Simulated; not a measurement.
**YTiGe: what changed settings do**

The task: vary one input for YTiGe at random, run each variation, and where one fails, undo its changes one group at a time.

Program: an electronic-structure code. Level of theory: DFT PBE, scalar-relativistic, plane waves, PAW for the reference; the trials change it, as their inputs show. These are calculated values, not measurements.

2 further runs of the same task are left out: 1 that didn't finish, 1 set aside as unsound or not needed.

**1. Starting point**

It takes space group P4/nmm (No. 129, tetragonal). Conventional cell: a = 4.049 Å, b = 4.049 Å, c = 7.630 Å, α = 90.00°, β = 90.00°, γ = 90.00°. Around Y (site symmetry 4mm) lie 5 Ge at 2.94 to 3.06 Å and 4 Ti at 3.30 Å. Around Ti (site symmetry -4m2) lie 4 Ge at 2.82 Å and 4 Ti at 2.86 Å. Ge (site symmetry 4mm) is surrounded by 4 Ti at 2.82 Å and 5 Y at 2.94 to 3.06 Å.

Coordinates:

```xyz
6
Lattice="4.0490 0.0000 0.0000 0.0000 4.0490 0.0000 0.0000 0.0000 7.6300" Properties=species:S:1:pos:R:3 pbc="T T T"
Y     2.0245    0.0000    5.0205
Y     0.0000    2.0245    2.6095
Ti    0.0000    0.0000    0.0000
Ti    2.0245    2.0245    0.0000
Ge    2.0245    0.0000    1.9609
Ge    0.0000    2.0245    5.6691
```

The structure comes from the Crystallography Open Database; it is used as listed.

**2. The reference input**

Input file input.yaml:

```yaml
crystal:
  lattice:
    - [4.049, 0.0, 0.0]
    - [0.0, 4.049, 0.0]
    - [0.0, 0.0, 7.63]
  atoms:
    - { symbol: "Y", position: [0.5, 0.0, 0.658] }
    - { symbol: "Y", position: [0.0, 0.5, 0.342] }
    - { symbol: Ti, position: [0.0, 0.0, 0.0] }
    - { symbol: Ti, position: [0.5, 0.5, 0.0] }
    - { symbol: Ge, position: [0.5, 0.0, 0.257] }
    - { symbol: Ge, position: [0.0, 0.5, 0.743] }
basis:
  ecutwfc: 420
kpoints:
  mp_grid: { grid: [4, 4, 2] }
hamiltonian:
  xc: pbe
scf:
  occupations: { method: gaussian, width: 0.1 }
output:
  forces: true
  stress: true
  eigenvalues: true
```

Its results, from an earlier run: -3548.4674 eV/atom at zero smearing, pressure 0.73 GPa, largest force 0.627 eV/Å, no gap on the mesh, in 7 SCF cycles and 3.9 s.

The inputs are trials, many of them unsound on purpose. Their numbers show the effect of the settings and aren't properties of the material. Energies are extrapolated to zero smearing. Many trials also carry a cap on SCF cycles, which stays when other changes are undone.

**3. Trial 1**

Input file input.yaml:

```yaml
crystal:
  lattice:
    - [0.0, 4.049, 0.0]
    - [4.049, 0.0, 0.0]
    - [0.0, 0.0, 7.63]
  atoms:
    - { symbol: "Y", position: [0.0, 0.5, 0.658] }
    - { symbol: "Y", position: [0.5, 0.0, 0.342] }
    - { symbol: Ti, position: [0.0, 0.0, 0.0] }
    - { symbol: Ti, position: [0.5, 0.5, 0.0] }
    - { symbol: Ge, position: [0.0, 0.5, 0.257] }
    - { symbol: Ge, position: [0.5, 0.0, 0.743] }
basis:
  ecutwfc: 420
kpoints:
  mp_grid: { grid: [4, 4, 2] }
hamiltonian:
  xc: pbe
scf:
  occupations: { method: fermi_dirac, width: 0.16 }
  convergence: { dr2_threshold: "1e-13 eV" }
  max_iter: 85
output:
  forces: true
  stress: true
  eigenvalues: true
```

Started as:

```console
dft run input.yaml --threads 1 --pin off --max-ram 1331MiB --backend cpu --events-out ev --progress --plain --runs-dir out
```

Standard output (excerpt; [...] marks lines left out):

```text
[...]
SCF converged after 12 iterations
Free energy (F): -21291.089176 eV
[...]
E sigma→0 (E₀):  -21290.837599 eV
Entropy (-TS):   -0.503154 eV (-83.859 meV/atom)
Fermi energy:    11.812768 eV
[...]
--- Forces (eV/Å), atoms counted from 1 ---
  atom   1  Y      0.00000000     0.00000000    -0.12004518
  atom   2  Y      0.00000000     0.00000000     0.12004518
  atom   3  Ti     0.00000000     0.00000000     0.00000000
  atom   4  Ti     0.00000000     0.00000000    -0.00000000
  atom   5  Ge     0.00000000     0.00000000    -0.68549132
  atom   6  Ge     0.00000000     0.00000000     0.68549132
[...]
--- Stress (GPa, compression-positive) ---
        0.905251       0.000000       0.000000
        0.000000       0.905251       0.000000
        0.000000       0.000000       0.858801
  P = ⅓ Tr σ = 0.8898 GPa (8.898 kbar)
--- Band table (eV; the first three rows and the last of 12) ---
[...]
```

Wall time 8 s (1 thread of an x86-64 CPU, shared host); peak memory 0.5 GiB.

The run converges in 12 SCF iterations on 12 irreducible k-points: energy 5.49 meV per atom below the reference, pressure 0.89 GPa, largest force 0.685 eV/Å, no gap on the mesh.

**4. Trial 2**

Edit input.yaml of step 2 so:

```diff
@@ -15,7 +15,12 @@
 kpoints:
-  mp_grid: { grid: [4, 4, 2] }
+  mp_grid: { grid: [2, 2, 1], shift: [0.25, 0.25, 0.25] }
+  band_path: { path: [VBM, CBM], npoints: 5 }
 hamiltonian:
   xc: pbe
+  vdw: d3
 scf:
   occupations: { method: gaussian, width: 0.1 }
+  mixing: { beta: 0.074, ndim: 20 }
+  initial_density: { chi_scale: 0, normalization: atom }
+  max_iter: 40
 output:
```

Started as:

```console
dft run input.yaml --threads 1 --pin off --max-ram 1331MiB --backend cpu --events-out ev --progress --plain --runs-dir out
```

Standard output:

```text
Error: YAML parse error: error: line 20 column 3: unknown field `vdw`, expected one of xc, dispersion, noncollinear_xc, pseudopotentials, hubbard, deformation_potential_offset, integrals
  --> <input>:20:3
   |
18 | hamiltonian:
19 |   xc: pbe
20 |   vdw: d3
   |   ^ unknown field `vdw`, expected one of xc, dispersion, noncollinear_xc, pseudopotentials, hubbard, deformation_potential_offset, integrals
21 | scf:
22 |   occupations: { method: gaussian, width: 0.1 }
   |
```

Run time: 0.02 s. Hardware: 1 thread, shared host; peak memory 0.05 GiB.

The program refuses the input.

**5. Trial 2, without the unknown key**

Edit input.yaml of step 4 so:

```diff
@@ -19,3 +19,2 @@
   xc: pbe
-  vdw: d3
 scf:
```

Started as:

```console
dft run input.yaml --threads 1 --pin off --max-ram 1331MiB --backend cpu --events-out ev --progress --plain --runs-dir out
```

Standard output:

```text
Warning: crystal.symmetry: narrowed to the stabiliser of the k-point mesh — unitary ops 16 → 4; excluded 12 operations that carry the 2×2×1 mesh (shift [0.25, 0.25, 0.25]) neither onto itself nor onto its reverse (the run samples exactly the mesh kpoints.mp_grid names, as under crystal.symmetry.detect: false, and its converged state has the mesh's symmetry, not the crystal's; ε∞, the Born charges and the force constants of a linear response (`dielectric:` by the response, `phonons.method: dfpt`) are averaged over those of the crystal's operations that the state keeps within a tolerance, where `mesh_tensors`, `unaveraged_element` or `gamma_mean_max_change_ev_ang2` stands beside them; a row that `dielectric.field_direction` solves alone is averaged likewise, with nothing beside)
Warning: RAYON_NUM_THREADS=1 ignored (pool sized by the plan → 1); use --threads N
Engine: dft, x86_64-unknown-linux-gnu
Pseudopotentials: kind: paw
Pseudopotential: Y, paw, valence charge 11, recommended cutoff 420 eV (normal), Y.paw
Pseudopotential: Ti, paw, valence charge 12, recommended cutoff 420 eV (normal), Ti.paw
Pseudopotential: Ge, paw, valence charge 14, recommended cutoff 420 eV (normal), Ge.paw
Functional definition: PBE
  parameter kappa = 0.804
  parameter beta = 0.06672455060314922
  exchange = pbe_x(kappa = kappa, mu = beta*pi^2/3)
  correlation = pbe_c(beta = beta)
Crystal: 6 atoms, lattice volume = 125.089 Å³
Basis set: ecut = 420 eV, 2457 PW (Γ), exchange–correlation on 60×60×108 points (8 copies of the dense FFT grid, shifted against one another)
Bands: 45, of which v1, the nominal top of the filled ones, is band 37 counted from 1 (36 counted from 0)
Symmetry: 4 space group operations
k-points: 3 of 4
Non-local potential: Y, projectors of the file, l = 0: 3, l = 1: 2, l = 2: 2, l = 3: 1
Non-local potential: Ti, projectors of the file, l = 0: 3, l = 1: 2, l = 2: 3, l = 3: 1
Non-local potential: Ge, projectors of the file, l = 0: 2, l = 1: 2, l = 2: 3, l = 3: 1
PAW form: soft (Blöchl's): semilocal exchange-correlation on the pseudo side does not see the compensation charge
PAW one-centre angular grid: Y, 590 points (default); XC on 64 Gauss nodes
PAW one-centre angular grid: Ti, 590 points (default); XC on 64 Gauss nodes
PAW one-centre angular grid: Ge, 590 points (default); XC on 64 Gauss nodes
Initial density: superposition of atomic densities (neutral atoms: chi_scale 0, normalization atom)
Initial wavefunctions: pseudopotential atomic-orbital guess
Functional: x = pbe(κ = 0.804, μ = 0.2195149727645171), c = pbe(β = 0.06672455060314922)
SCF iter   1: F=—  HF=-21292.051123 eV  |F-HF|=—  |Δ(HF+E_count)|=         —  Δρ=3.66e-2  dr2=9.33e0  ethr=3.10e-3  ⟨swp⟩=6.0  Hψ=542  notcnv=0
preconditioner: auto → Kerker (q_TF=auto, 2.500 Å⁻¹)  [metal: Δε(μ)=0.077 eV  Ē_g=16.209 eV  σ=0.100 eV  W_gap=0.41  n_scr=38 (ndim 20)  ℏωp=24.4 eV  f_vac=0.000  D(μ)=6.10/eV (n_scr^D=54)]
SCF iter   2: F=—  HF=-21291.912721 eV  |F-HF|=—  |Δ(HF+E_count)|=   1.38e-1  Δρ=3.46e-2  dr2=8.22e0  ethr=3.10e-3  ⟨swp⟩=1.0  Hψ=159  notcnv=0
SCF iter   3: F=—  HF=-21290.899919 eV  |F-HF|=—  |Δ(HF+E_count)|=    1.01e0  Δρ=8.42e-3  dr2=3.57e-1  ethr=3.10e-3  ⟨swp⟩=3.0  Hψ=219  notcnv=0
SCF iter   4: F=—  HF=-21290.871082 eV  |F-HF|=—  |Δ(HF+E_count)|=   2.88e-2  Δρ=7.39e-3  dr2=1.78e-1  ethr=4.82e-4  ⟨swp⟩=2.0  Hψ=182  notcnv=0  defer=1
SCF iter   5: F=—  HF=-21290.868253 eV  |F-HF|=—  |Δ(HF+E_count)|=   2.83e-3  Δρ=5.38e-3  dr2=1.32e-1  ethr=2.40e-4  ⟨swp⟩=2.0  Hψ=165  notcnv=0  defer=1
SCF iter   6: F=—  HF=-21290.864200 eV  |F-HF|=—  |Δ(HF+E_count)|=   4.05e-3  Δρ=2.56e-3  dr2=3.28e-2  ethr=1.78e-4  ⟨swp⟩=1.7  Hψ=148  notcnv=0  defer=4
SCF iter   7: F=—  HF=-21290.862949 eV  |F-HF|=—  |Δ(HF+E_count)|=   1.25e-3  Δρ=8.23e-4  dr2=3.29e-3  ethr=4.43e-5  ⟨swp⟩=1.0  Hψ=139  notcnv=0  defer=5
SCF iter   8: F=—  HF=-21290.862839 eV  |F-HF|=—  |Δ(HF+E_count)|=   1.11e-4  Δρ=2.88e-4  dr2=3.29e-4  ethr=4.45e-6  ⟨swp⟩=1.7  Hψ=135  notcnv=0  defer=5
SCF iter   9: F=—  HF=-21290.862819 eV  |F-HF|=—  |Δ(HF+E_count)|=   1.91e-5  Δρ=1.03e-4  dr2=3.87e-5  ethr=4.44e-7  ⟨swp⟩=2.0  Hψ=176  notcnv=0  defer=5
SCF iter  10: F=—  HF=-21290.862750 eV  |F-HF|=—  |Δ(HF+E_count)|=   6.95e-5  Δρ=2.89e-5  dr2=3.62e-6  ethr=5.23e-8  ⟨swp⟩=1.7  Hψ=136  notcnv=0  defer=5
SCF iter  11: F=—  HF=-21290.862750 eV  |F-HF|=—  |Δ(HF+E_count)|=   4.12e-8  Δρ=1.32e-5  dr2=8.02e-7  ethr=4.90e-9  ⟨swp⟩=1.0  Hψ=128  notcnv=0  defer=5
SCF iter  12: F=-21290.862750 eV  HF=-21290.862750 eV  |F-HF|=1.83e-8  |Δ(HF+E_count)|=   2.96e-8  Δρ=2.01e-6  dr2=2.09e-8  ethr=1.35e-10  ⟨swp⟩=9.7  Hψ=509  notcnv=0
SCF 1 converged in 12 iterations: F = -21290.862750 eV  dr2 = 2.09e-8
NSCF: frozen V_eff on 68 k-points
NSCF: frozen V_eff on 68 k-points
NSCF: frozen V_eff on 68 k-points
NSCF: frozen V_eff on 68 k-points
NSCF: frozen V_eff on 68 k-points
NSCF: frozen V_eff on 23 k-points
```

Run time: 45 s. Hardware: 1 thread of an x86-64 CPU, shared host.

It was stopped at the time limit.

The trial was not followed further.

**6. Trial 3**

Input file input.yaml:

```yaml
crystal:
  lattice:
    - [4.049, 0.0, 0.0]
    - [0.0, 4.049, 0.0]
    - [0.0, 0.0, 7.63]
  atoms:
    - { symbol: "Y", position: [0.5, 0.0, 0.658], spin: 1.0 }
    - { symbol: "Y", position: [0.0, 0.5, 0.342], spin: -1.0 }
    - { symbol: Ti, position: [0.0, 0.0, 0.0], spin: -1.0 }
    - { symbol: Ti, position: [0.5, 0.5, 0.0], spin: 1.0 }
    - { symbol: Ge, position: [0.5, 0.0, 0.257] }
    - { symbol: Ge, position: [0.0, 0.5, 0.743] }
basis:
  ecutwfc: "20 Ha"
  precision: f64
kpoints:
  mp_grid: { kspacing: 0.77 }
hamiltonian:
  xc: pbe
scf:
  occupations: { method: fixed }
  lower_state_search: "off"
  max_iter: 20
output:
  forces: true
  stress: true
  eigenvalues: true
  populations: true
magnetization:
  spin_polarized: true
```

Started as:

```console
dft run input.yaml --threads 1 --pin off --max-ram 1331MiB --backend cpu --events-out ev --progress --plain --runs-dir out
```

Standard output:

```text
Warning: RAYON_NUM_THREADS=1 ignored (pool sized by the plan → 1); use --threads N
Engine: dft, x86_64-unknown-linux-gnu
Pseudopotentials: kind: paw
Pseudopotential: Y, paw, valence charge 11, recommended cutoff 420 eV (normal), Y.paw
Pseudopotential: Ti, paw, valence charge 12, recommended cutoff 420 eV (normal), Ti.paw
Pseudopotential: Ge, paw, valence charge 14, recommended cutoff 420 eV (normal), Ge.paw
Functional definition: PBE
  parameter kappa = 0.804
  parameter beta = 0.06672455060314922
  exchange = pbe_x(kappa = kappa, mu = beta*pi^2/3)
  correlation = pbe_c(beta = beta)
Crystal: 6 atoms, lattice volume = 125.089 Å³
Basis set: ecut = 544.22772491976 eV, 3637 PW (Γ), exchange–correlation on 64×64×120 points (8 copies of the dense FFT grid, shifted against one another)
Bands: 47, of which v1, the nominal top of the filled ones, is band 37 counted from 1 (36 counted from 0)
Symmetry: 4 space group operations
Space group: Pmm2 (ITA 25), of the structure as read, at distance tolerance 5.0e-5 Å
Magnetic group: BNS 59.408 (UNI 506), of the structure as read, at distance tolerance 5.0e-5 Å
k-points: 8 of 18
Non-local potential: Y, projectors of the file, l = 0: 3, l = 1: 2, l = 2: 2, l = 3: 1
Non-local potential: Ti, projectors of the file, l = 0: 3, l = 1: 2, l = 2: 3, l = 3: 1
Non-local potential: Ge, projectors of the file, l = 0: 2, l = 1: 2, l = 2: 3, l = 3: 1
PAW form: soft (Blöchl's): semilocal exchange-correlation on the pseudo side does not see the compensation charge
PAW one-centre angular grid: Y, 590 points (default); XC on 64 Gauss nodes
PAW one-centre angular grid: Ti, 590 points (default); XC on 64 Gauss nodes
PAW one-centre angular grid: Ge, 590 points (default); XC on 64 Gauss nodes
Initial density: superposition of atomic densities (chi_scale 0.1, normalization cell, long waves kept (reshape's long-wave potential 0.04 eV rms))
Starting moments: Σ|m| = 4 μB on 4 of 6 sites
Starting magnetic order: antiferromagnet; an inversion exchanges its spin sublattices: spin-degenerate at every k-point
Initial wavefunctions: pseudopotential atomic-orbital guess
Functional: x = pbe(κ = 0.804, μ = 0.2195149727645171), c = pbe(β = 0.06672455060314922)
SCF iter   1: F=—  HF=-21292.490660 eV  |F-HF|=—  |Δ(HF+E_count)|=         —  Δρ=3.93e-2 (↑3.93e-2 ↓3.93e-2)  dr2=2.53e1  dr2_m=8.45e-1  M=0.000 μB ∫|m|=1.516 μB  β_m=0.30  ethr=3.10e-3  ⟨swp⟩=4.6  Hψ=2639  notcnv=0  defer=78
preconditioner: auto → Resta (q_TF=auto, 2.500 Å⁻¹)  ε∞=3.5  [insulator: Δε(μ)=0.010 eV  Ē_g=15.562 eV  n_scr=38 (ndim 8)  ℏωp=24.4 eV  f_vac=0.000  ε∞_Penn≈3.5]
spin=Collinear: Resta preconditioning applied to the charge; magnetization (m = ρ↑ − ρ↓) channel mixes plain (no charge-response kernel on spin).
SCF iter   2: F=—  HF=-21291.364040 eV  |F-HF|=—  |Δ(HF+E_count)|=    1.13e0  Δρ=3.91e-2 (↑3.91e-2 ↓3.91e-2)  dr2=1.12e1  dr2_m=8.20e-1  M=0.000 μB ∫|m|=0.884 μB  β_m=0.30  ethr=3.10e-3  ⟨swp⟩=4.1  Hψ=1646  notcnv=0  defer=128
SCF iter   3: F=—  HF=-21290.710874 eV  |F-HF|=—  |Δ(HF+E_count)|=   6.53e-1  Δρ=1.91e-2 (↑1.91e-2 ↓1.91e-2)  dr2=1.12e0  dr2_m=3.14e-1  M=0.000 μB ∫|m|=1.000 μB  β_m=0.30  ethr=3.10e-3  ⟨swp⟩=2.8  Hψ=1134  notcnv=0  defer=96
SCF iter   4: F=—  HF=-21290.723245 eV  |F-HF|=—  |Δ(HF+E_count)|=   1.24e-2  Δρ=1.55e-2 (↑1.55e-2 ↓1.55e-2)  dr2=2.27e0  dr2_m=2.08e-1  M=0.000 μB ∫|m|=0.821 μB  β_m=0.30  ethr=1.51e-3  ⟨swp⟩=3.4  Hψ=1346  notcnv=0  defer=88
SCF iter   5: F=—  HF=-21290.686755 eV  |F-HF|=—  |Δ(HF+E_count)|=   3.65e-2  Δρ=1.02e-2 (↑1.02e-2 ↓1.02e-2)  dr2=1.36e-1  dr2_m=1.02e-1  M=0.000 μB ∫|m|=0.798 μB  β_m=0.30  ethr=1.51e-3  ⟨swp⟩=2.0  Hψ=880  notcnv=0  defer=122
SCF iter   6: F=—  HF=-21290.721099 eV  |F-HF|=—  |Δ(HF+E_count)|=   3.43e-2  Δρ=1.22e-2 (↑1.21e-2 ↓1.22e-2)  dr2=1.80e0  dr2_m=8.66e-2  M=0.000 μB ∫|m|=0.624 μB  β_m=0.30  ethr=1.84e-4  ⟨swp⟩=2.7  Hψ=957  notcnv=0  defer=122
SCF iter   7: F=—  HF=-21290.715628 eV  |F-HF|=—  |Δ(HF+E_count)|=   5.47e-3  Δρ=6.20e-3 (↑6.20e-3 ↓6.20e-3)  dr2=3.59e-2  dr2_m=4.14e-2  M=0.000 μB ∫|m|=0.612 μB  β_m=0.30  ethr=1.84e-4  ⟨swp⟩=2.2  Hψ=920  notcnv=0  defer=126
SCF iter   8: F=—  HF=-21290.720842 eV  |F-HF|=—  |Δ(HF+E_count)|=   5.21e-3  Δρ=5.08e-3 (↑5.07e-3 ↓5.08e-3)  dr2=7.87e-3  dr2_m=2.82e-2  M=0.000 μB ∫|m|=0.546 μB  β_m=0.30  ethr=4.85e-5  ⟨swp⟩=1.9  Hψ=784  notcnv=0  defer=128
Mixer restart at iter 8: flushing history
spin-set hold released at iteration 8 (site moments contracting): the magnetisation degrees of freedom join the quasi-Newton model from the next iteration; the mixer history was flushed
SCF iter   9: F=—  HF=-21290.725961 eV  |F-HF|=—  |Δ(HF+E_count)|=   5.12e-3  Δρ=4.20e-3 (↑4.20e-3 ↓4.19e-3)  dr2=5.89e-3  dr2_m=1.90e-2  M=0.000 μB ∫|m|=0.494 μB  β_m=0.61  ethr=1.06e-5  ⟨swp⟩=2.0  Hψ=836  notcnv=0  defer=120
[... 1 line left out ...]
SCF iter  11: F=—  HF=-21290.740619 eV  |F-HF|=—  |Δ(HF+E_count)|=   6.83e-3  Δρ=1.55e-3 (↑1.55e-3 ↓1.38e-3)  dr2=7.97e-3  dr2_m=8.98e-4  M=0.000 μB ∫|m|=0.201 μB  β_m=0.90  ethr=7.96e-6  ⟨swp⟩=2.5  Hψ=969  notcnv=0  defer=128
SCF iter  12: F=—  HF=-21290.742374 eV  |F-HF|=—  |Δ(HF+E_count)|=   1.75e-3  Δρ=1.89e-3 (↑1.37e-3 ↓1.89e-3)  dr2=2.28e-2  dr2_m=1.91e-4  M=0.000 μB ∫|m|=0.109 μB  β_m=0.65  ethr=7.96e-6  ⟨swp⟩=2.4  Hψ=1115  notcnv=0  defer=128  recentre
SCF iter  13: F=—  HF=-21290.741040 eV  |F-HF|=—  |Δ(HF+E_count)|=   1.33e-3  Δρ=1.12e-3 (↑1.12e-3 ↓9.11e-4)  dr2=5.89e-3  dr2_m=1.29e-4  M=0.000 μB ∫|m|=0.091 μB  β_m=0.62  ethr=7.96e-6  ⟨swp⟩=2.3  Hψ=877  notcnv=0  defer=126
SCF iter  14: F=—  HF=-21290.741804 eV  |F-HF|=—  |Δ(HF+E_count)|=   7.64e-4  Δρ=1.05e-3 (↑1.01e-3 ↓1.05e-3)  dr2=6.72e-3  dr2_m=2.94e-5  M=0.000 μB ∫|m|=0.047 μB  β_m=0.52  ethr=7.95e-6  ⟨swp⟩=2.0  Hψ=822  notcnv=0  defer=121
SCF iter  15: F=—  HF=-21290.741747 eV  |F-HF|=—  |Δ(HF+E_count)|=   5.73e-5  Δρ=9.86e-4 (↑9.75e-4 ↓9.86e-4)  dr2=5.55e-3  dr2_m=1.30e-5  M=0.000 μB ∫|m|=0.031 μB  β_m=0.63  ethr=7.95e-6  ⟨swp⟩=1.4  Hψ=726  notcnv=0  defer=90
SCF iter  16: F=—  HF=-21290.741362 eV  |F-HF|=—  |Δ(HF+E_count)|=   3.84e-4  Δρ=8.64e-4 (↑8.61e-4 ↓8.64e-4)  dr2=4.23e-3  dr2_m=5.22e-6  M=0.000 μB ∫|m|=0.019 μB  β_m=0.57  ethr=7.50e-6  ⟨swp⟩=1.0  Hψ=710  notcnv=0  defer=42
SCF iter  17: F=—  HF=-21290.742536 eV  |F-HF|=—  |Δ(HF+E_count)|=   1.17e-3  Δρ=1.16e-3 (↑1.16e-3 ↓1.16e-3)  dr2=7.60e-3  dr2_m=2.27e-6  M=0.000 μB ∫|m|=0.012 μB  β_m=0.51  ethr=5.72e-6  ⟨swp⟩=1.2  Hψ=732  notcnv=0  defer=46
SCF iter  18: F=—  HF=-21290.742017 eV  |F-HF|=—  |Δ(HF+E_count)|=   5.19e-4  Δρ=1.03e-3 (↑1.03e-3 ↓1.03e-3)  dr2=6.07e-3  dr2_m=8.59e-7  M=0.000 μB ∫|m|=0.006 μB  β_m=0.75  ethr=5.72e-6  ⟨swp⟩=8.2  Hψ=3069  notcnv=0
SCF iter  19: F=—  HF=-21290.741486 eV  |F-HF|=—  |Δ(HF+E_count)|=   5.31e-4  Δρ=8.89e-4 (↑8.89e-4 ↓8.89e-4)  dr2=4.49e-3  dr2_m=3.70e-7  M=0.000 μB ∫|m|=0.003 μB  β_m=0.33  ethr=5.72e-6  ⟨swp⟩=3.0  Hψ=2378  notcnv=0
SCF iter  20: F=—  HF=-21290.741483 eV  |F-HF|=—  |Δ(HF+E_count)|=   3.66e-6  Δρ=8.92e-4 (↑8.91e-4 ↓8.92e-4)  dr2=4.51e-3  dr2_m=4.00e-7  M=0.000 μB ∫|m|=0.003 μB  β_m=0.49  ethr=5.72e-6  ⟨swp⟩=3.0  Hψ=2366  notcnv=0
Error: did not converge after 20 iterations: dr2 = 4.51e-3 (threshold 1.00e-7), under the density mixer `msr1`, which `scf.mixing.algorithm: auto` chose by the deck's other keys (type `scf.mixing.algorithm: msr1` to keep it); at k-index 1, counted from 0 in this SCF's own list of k-points, in the ↓ solve channel the highest band that the last eigensolve's fill by count filled, 11.707315 eV, and the lowest that it left empty, 11.709133 eV, lay 1.819e-3 eV apart, the closest at any k-point: where those lie closer than the levels still move from one iteration to the next, and no symmetry of the run holds them equal, such a fill need not settle, and opposed starting moments at zero total moment, or else a narrow smearing, may settle it (`scf.occupations.method`, Limitations, in the input reference); raise `scf.max_iter`, which need not help a stalled SCF, or adjust the mixing (`scf.mixing`) or, under a smearing, its width (`scf.occupations.width`, in either direction: another width is another result); this SCF holds its density and magnetisation to the symmetry operations that it keeps, and cannot end on a state that breaks one of them: if the state sought breaks one, re-run with `crystal.symmetry.detect: false`, without `crystal.symmetry.time_reversal: true`, on a non-collinear deck whose state breaks time reversal, with `crystal.symmetry.time_reversal: false` beside it (there exact exchange or a DFT+U term alone can polarise the run; a magnetic state wants starting moments), where the deck allows it (that run may end on another state, and need not converge either); this run sums exchange and correlation on more points than the dense box has (`basis.xc_grid`), where a deck that converges on the dense box may not converge: try another level (where the key is left out runs that use forces, runs that use the stress, dielectric runs by a finite field, finite-displacement phonons, runs of phonons.displacement_patterns under a GGA or a meta-GGA, phonons by method: dfpt, dielectric runs by the response, runs on support functions, runs on PAW files under a meta-GGA or a hybrid on one, runs at kind: all_electron or under a hybrid on a GGA, runs under a text's formulas of a gradient, and runs on PAW files that evaluate rPW86 or Becke's exchange or LYP's correlation can take a finer level, which can go by the root key accuracy; a number is taken as typed), or, where it is served, `1`, the dense box, on which forces and the stress change with where the atoms sit on the grid; a lower level also moves a field's Born charges, by the response (dielectric, § Limitations, in the input reference) or by a finite field; under a meta-GGA, try another mixer (`scf.mixing.algorithm: anderson` or `broyden`); mind that the stability of the state on which such a run converges can go unchecked at the default of `scf.lower_state_search`; see `basis.xc_grid`, Limitations — the other mixer that `auto` picks from is left to try (`scf.mixing.algorithm: broyden`); it can need more iterations, either can converge an SCF that the other leaves open, and the two can end on different states; the input reference at `scf.mixing.algorithm` says more, and from which start to try it
```

It took 24 s on 1 thread of an x86-64 CPU, shared host; peak memory 0.52 GiB.

The run stops unconverged after 20 SCF iterations.

[end of part 1 of 2]
